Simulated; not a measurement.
**Ti2O: altered inputs and their outcomes**

The task, for Ti2O: alter the input in ways that users do by mistake, and trace each outcome to its cause.

Computed with an electronic-structure code (DFT r2SCAN, scalar-relativistic, plane waves, PAW for the base; runs at other levels say so in their headings and inputs, unless a step's input says otherwise).

2 further runs of the same task are left out: 1 for a broken database entry, 1 set aside as unsound or not needed. Runs told in other sessions of the task aren't counted.

## Step 1: The system as given

It takes space group P-3m1 (No. 164, trigonal). The conventional cell has a = 2.919 Å, b = 2.919 Å, c = 4.713 Å, α = 90.00°, β = 90.00°, γ = 120.00°. Ti (site symmetry 3m) has 3 O at 2.14 Å in its first shell of neighbours. O (site symmetry -3m) has 6 Ti at 2.14 Å in its first shell of neighbours.

As a file:

```
Ti O
1.0
     2.91940    0.00000    0.00000
    -1.45970    2.52827    0.00000
     0.00000    0.00000    4.71300
Ti O
2 1
Direct
  0.66667 0.33333 0.27874
  0.33333 0.66667 0.72126
  0.00000 0.00000 0.00000
```

The structure comes from the Crystallography Open Database; it is used as listed.

## Step 2: The base run, which the others are set against

Input file input.yaml:

```yaml
crystal:
  lattice:
    - [2.9193980238, 0.0, 0.0]
    - [-1.4596990119, 2.5282728524, 0.0]
    - [0.0, 0.0, 4.713]
  atoms:
    - { symbol: Ti, position: [0.6666666667, 0.3333333333, 0.27874] }
    - { symbol: Ti, position: [0.3333333333, 0.6666666667, 0.72126] }
    - { symbol: O, position: [0.0, 0.0, 0.0] }
basis:
  ecutwfc: 500
kpoints:
  mp_grid: { grid: [18, 18, 10] }
hamiltonian:
  xc: r2scan
scf:
  occupations: { method: gaussian, width: 0.1 }
output:
  forces: true
  stress: true
  eigenvalues: true
  populations: true
```

It was run beforehand and gave: -1860.2015 eV/atom at zero smearing, pressure 9.02 GPa, largest force 1.049 eV/Å, no gap on the mesh, in 8 SCF cycles and 14 s.

The trials below also drop the population analysis, and some take a cap on SCF cycles, a coarser mesh or a wider smearing so that they end quickly.

## Step 3: Trial 1

input.yaml: that of step 2 with these lines changed.

```diff
@@ -10,3 +10,3 @@
 basis:
-  ecutwfc: 500
+  ecutwfc: 90
 kpoints:
@@ -17,2 +17,3 @@
   occupations: { method: gaussian, width: 0.1 }
+  max_iter: 71
 output:
@@ -21,2 +22 @@
   eigenvalues: true
-  populations: true
```

The run is started by

```
$ dft run input.yaml --threads 1 --pin off --max-ram 2560MiB --backend cpu --events-out ev --progress --plain --runs-dir out
```

The log of the run, shortened:

```text
Warning: basis.ecutwfc = 90 eV is below the records' recommended 500 eV, and the density's cutoff is lower with it unless basis.ecutrho_ratio is high enough to keep the records' density cutoff: compare with a run at a higher cutoff
Warning: RAYON_NUM_THREADS=1 ignored (pool sized by the plan → 1); use --threads N
[...]
Pseudopotentials: kind: paw
Pseudopotential: Ti, paw, valence charge 12, recommended cutoff 500 eV (meta_gga), Ti.paw
Pseudopotential: O, paw, valence charge 6, recommended cutoff 500 eV (meta_gga), O.paw
Functional definition: r2SCAN
[...]
Crystal: 3 atoms, lattice volume = 34.787 Å³
Basis set: ecut = 90 eV, 67 PW (Γ), exchange–correlation on 40×40×60 points (64 copies of the dense FFT grid, shifted against one another)
Bands: 19, of which v1, the nominal top of the filled ones, is band 15 counted from 1 (14 counted from 0)
Symmetry: 12 space group operations
Space group: P-3m1 (ITA 164), of the structure as read, at distance tolerance 3.3e-5 Å
k-points: 330 of 3240
[...]
SCF iter   1: F=—  HF=-5375.831702 eV  |F-HF|=—  |Δ(HF+E_count)|=         —  Δρ=7.16e-1  dr2=1.18e2  dr2_τ=1.27e1  ethr=1.77e-3  ⟨swp⟩=1.0  Hψ=22286  notcnv=0
[...]
SCF iter   9: F=-5293.814438 eV  HF=-5293.814438 eV  |F-HF|=1.20e-9  |Δ(HF+E_count)|=   5.02e-7  Δρ=3.03e-6  dr2=2.16e-9  dr2_τ=1.41e-10  ethr=3.33e-10  ⟨swp⟩=7.0  Hψ=28348  notcnv=0
[...]
SCF converged after 9 iterations
Free energy (F): -5293.814438 eV
[...]
E sigma→0 (E₀):  -5293.810717 eV
Entropy (-TS):   -0.007442 eV (-2.481 meV/atom)
Fermi energy:    21.191693 eV
[...]
--- Forces (eV/Å), atoms counted from 1 ---
  atom   1  Ti    -0.00000000     0.00000000    -9.92851328
  atom   2  Ti     0.00000000    -0.00000000     9.92851328
  atom   3  O      0.00000000     0.00000000     0.00000000
[...]
--- Stress (GPa, compression-positive) ---
       53.299234       0.000000      -0.000000
        0.000000      53.299234      -0.000000
       -0.000000       0.000000       6.996231
  P = ⅓ Tr σ = 37.8649 GPa (378.649 kbar)
--- Band table (eV; the first three rows and the last of 330) ---
  k-point 0: bands = ["-64.2204", "-63.7115", "-24.8629", "-20.9930", "-20.5420", "-20.5420", "-16.0967", "-16.0967", "-9.9680", "12.2096", "14.2132", "15.8316", "15.8316", "20.4914", "21.0116", "23.7674", "23.7674", "23.9896", "23.9896"]
[...]
```

It took 2.5 s on 1 thread of Intel Xeon 6975P-C (Granite Rapids), shared host; peak memory 0.35 GiB.

What went wrong: The run ends without an error, yet its numbers are not those of the crystal and state that were meant. The fault is a cutoff far under the potentials' need. The plane waves can't represent the pseudo-wavefunctions. It gives an energy at zero smearing 95.60 eV per atom above the sound run's, a pressure of 37.9 GPa against 9.0 and a largest force of 9.93 eV/Å against 1.05. The cure is the recommended cutoff.

## Step 4: Trial 2: an altered input

input.yaml: that of step 2 with these lines changed.

```diff
@@ -17,2 +17,4 @@
   occupations: { method: gaussian, width: 0.1 }
+  max_iter: 12
+  convergence: { dr2_threshold: "1e-19 eV" }
 output:
@@ -21,2 +23 @@
   eigenvalues: true
-  populations: true
```

The run is started by

```
$ dft run input.yaml --threads 1 --pin off --max-ram 2560MiB --backend cpu --events-out ev --progress --plain --runs-dir out
```

The log of the run:

```text
Warning: RAYON_NUM_THREADS=1 ignored (pool sized by the plan → 1); use --threads N
Engine: dft, x86_64-unknown-linux-gnu
Pseudopotentials: kind: paw
Pseudopotential: Ti, paw, valence charge 12, recommended cutoff 500 eV (meta_gga), Ti.paw
Pseudopotential: O, paw, valence charge 6, recommended cutoff 500 eV (meta_gga), O.paw
Functional definition: r2SCAN
  parameter k0 = 0.174
  parameter k1 = 0.065
  parameter a1 = 4.9479
  exchange = r2scan_x(k0 = k0, k1 = k1, a1 = a1)
  correlation = r2scan_c
Crystal: 3 atoms, lattice volume = 34.787 Å³
Basis set: ecut = 500 eV, 881 PW (Γ), exchange–correlation on 96×96×144 points (64 copies of the dense FFT grid, shifted against one another)
Bands: 19, of which v1, the nominal top of the filled ones, is band 15 counted from 1 (14 counted from 0)
Symmetry: 12 space group operations
Space group: P-3m1 (ITA 164), of the structure as read, at distance tolerance 3.3e-5 Å
k-points: 330 of 3240
Non-local potential: Ti, projectors of the file, l = 0: 3, l = 1: 2, l = 2: 3, l = 3: 1
Non-local potential: O, projectors of the file, l = 0: 2, l = 1: 2, l = 2: 1
PAW form: soft (Blöchl's): semilocal exchange-correlation on the pseudo side does not see the compensation charge
PAW frozen core: Ti, regenerated for the run's functional (the file was generated under x = pbe(κ = 0.804, μ = 0.2195149727645171), c = pbe(β = 0.06672455060314922))
PAW frozen core: O, regenerated for the run's functional (the file was generated under x = pbe(κ = 0.804, μ = 0.2195149727645171), c = pbe(β = 0.06672455060314922))
PAW one-centre angular grid: Ti, 590 points (default); XC on 160 Gauss nodes
PAW one-centre angular grid: O, 302 points (default); XC on 160 Gauss nodes
Initial density: superposition of atomic densities (neutral atoms: chi_scale 0, normalization atom), corrected by the library's trained network
Initial wavefunctions: pseudopotential atomic-orbital guess
Functional: x = r2scan, c = r2scan; τ floored in thin density (d = 2e-4 eV/Å³)
SCF iter   1: F=—  HF=-5580.480939 eV  |F-HF|=—  |Δ(HF+E_count)|=         —  Δρ=2.06e-2  dr2=1.42e-1  dr2_τ=1.09e-1  ethr=1.77e-3  ⟨swp⟩=4.2  Hψ=23718  notcnv=0
preconditioner: auto → none  [metal: Δε(μ)=0.006 eV  Ē_g=8.880 eV  σ=0.100 eV  W_gap=0.03  n_scr=8 (ndim 8)  ℏωp=23.6 eV  f_vac=0.000  D(μ)=0.76/eV (n_scr^D=2)  sad-step TF]
SCF iter   2: F=—  HF=-5580.606584 eV  |F-HF|=—  |Δ(HF+E_count)|=   1.26e-1  Δρ=8.76e-3  dr2=2.76e-2  dr2_τ=2.09e-3  ethr=4.73e-4  ⟨swp⟩=2.0  Hψ=12539  notcnv=0  defer=1
SCF iter   3: F=—  HF=-5580.607053 eV  |F-HF|=—  |Δ(HF+E_count)|=   4.68e-4  Δρ=3.50e-3  dr2=5.96e-3  dr2_τ=4.22e-4  ethr=9.20e-5  ⟨swp⟩=2.0  Hψ=10877  notcnv=0  defer=1
SCF iter   4: F=—  HF=-5580.606661 eV  |F-HF|=—  |Δ(HF+E_count)|=   3.91e-4  Δρ=2.64e-3  dr2=2.15e-3  dr2_τ=2.49e-4  ethr=1.99e-5  ⟨swp⟩=2.0  Hψ=9697  notcnv=0  defer=1
SCF iter   5: F=—  HF=-5580.606476 eV  |F-HF|=—  |Δ(HF+E_count)|=   1.86e-4  Δρ=8.14e-4  dr2=2.66e-4  dr2_τ=1.77e-5  ethr=7.18e-6  ⟨swp⟩=1.3  Hψ=9009  notcnv=0
SCF iter   6: F=—  HF=-5580.606473 eV  |F-HF|=—  |Δ(HF+E_count)|=   2.78e-6  Δρ=2.73e-4  dr2=2.15e-5  dr2_τ=1.13e-6  ethr=8.88e-7  ⟨swp⟩=2.2  Hψ=8538  notcnv=0
SCF iter   7: F=—  HF=-5580.606485 eV  |F-HF|=—  |Δ(HF+E_count)|=   1.27e-5  Δρ=4.15e-5  dr2=6.68e-7  dr2_τ=6.09e-8  ethr=7.18e-8  ⟨swp⟩=2.4  Hψ=9916  notcnv=0
SCF iter   8: F=—  HF=-5580.606483 eV  |F-HF|=—  |Δ(HF+E_count)|=   2.44e-6  Δρ=6.80e-6  dr2=1.94e-8  dr2_τ=7.25e-10  ethr=2.23e-9  ⟨swp⟩=2.1  Hψ=8400  notcnv=0
SCF iter   9: F=—  HF=-5580.606483 eV  |F-HF|=—  |Δ(HF+E_count)|=   1.25e-9  Δρ=1.06e-6  dr2=3.65e-10  dr2_τ=1.52e-11  ethr=6.46e-11  ⟨swp⟩=2.0  Hψ=8401  notcnv=0
SCF iter  10: F=—  HF=-5580.606483 eV  |F-HF|=—  |Δ(HF+E_count)|=  1.23e-10  Δρ=9.67e-8  dr2=2.50e-12  dr2_τ=1.32e-13  ethr=1.22e-12  ⟨swp⟩=1.0  Hψ=16191  notcnv=0
SCF iter  11: F=—  HF=-5580.606483 eV  |F-HF|=—  |Δ(HF+E_count)|=  9.09e-13  Δρ=3.36e-8  dr2=3.44e-13  dr2_τ=3.36e-14  ethr=1.00e-12  ⟨swp⟩=1.0  Hψ=18651  notcnv=0
SCF iter  12: F=—  HF=-5580.606483 eV  |F-HF|=—  |Δ(HF+E_count)|=  9.09e-13  Δρ=6.25e-9  dr2=1.26e-14  dr2_τ=7.45e-16  ethr=1.00e-12  ⟨swp⟩=1.0  Hψ=16334  notcnv=0
Error: did not converge after 12 iterations: dr2 = 1.26e-14 (threshold 1.00e-19), under the density mixer `msr1`, which `scf.mixing.algorithm: auto` chose by the deck's other keys (type `scf.mixing.algorithm: msr1` to keep it); raise `scf.max_iter`, which need not help a stalled SCF, or adjust the mixing (`scf.mixing`) or, under a smearing, its width (`scf.occupations.width`, in either direction: another width is another result); this SCF holds its density and magnetisation to the symmetry operations that it keeps, and cannot end on a state that breaks one of them: if the state sought breaks one, re-run with `crystal.symmetry.detect: false`, without `crystal.symmetry.time_reversal: true`, on a non-collinear deck whose state breaks time reversal, with `crystal.symmetry.time_reversal: false` beside it (there exact exchange or a DFT+U term alone can polarise the run; a magnetic state wants starting moments), where the deck allows it (that run may end on another state, and need not converge either); this run sums exchange and correlation on more points than the dense box has (`basis.xc_grid`), where a deck that converges on the dense box may not converge: try another level (where the key is left out runs that use forces, runs that use the stress, dielectric runs by a finite field, finite-displacement phonons, runs of phonons.displacement_patterns under a GGA or a meta-GGA, phonons by method: dfpt, dielectric runs by the response, runs on support functions, runs on PAW files under a meta-GGA or a hybrid on one, runs at kind: all_electron or under a hybrid on a GGA, runs under a text's formulas of a gradient, and runs on PAW files that evaluate rPW86 or Becke's exchange or LYP's correlation can take a finer level, which can go by the root key accuracy; a number is taken as typed), or, where it is served, `1`, the dense box, on which forces and the stress change with where the atoms sit on the grid; a lower level also moves a field's Born charges, by the response (dielectric, § Limitations, in the input reference) or by a finite field; under a meta-GGA, try another mixer (`scf.mixing.algorithm: anderson` or `broyden`); mind that the stability of the state on which such a run converges can go unchecked at the default of `scf.lower_state_search`; see `basis.xc_grid`, Limitations — the other mixer that `auto` picks from is left to try (`scf.mixing.algorithm: broyden`); it can need more iterations, either can converge an SCF that the other leaves open, and the two can end on different states; the input reference at `scf.mixing.algorithm` says more, and from which start to try it
```

It took 12 s on 1 thread of Intel Xeon 6975P-C (Granite Rapids), shared host; peak memory 0.56 GiB.

Cause: The run did not converge. The fault is an SCF threshold too tight for the iterations allowed. The residual can't fall so far within the iterations allowed. The cure is the default threshold.

(Continued in part 2 of 2.)
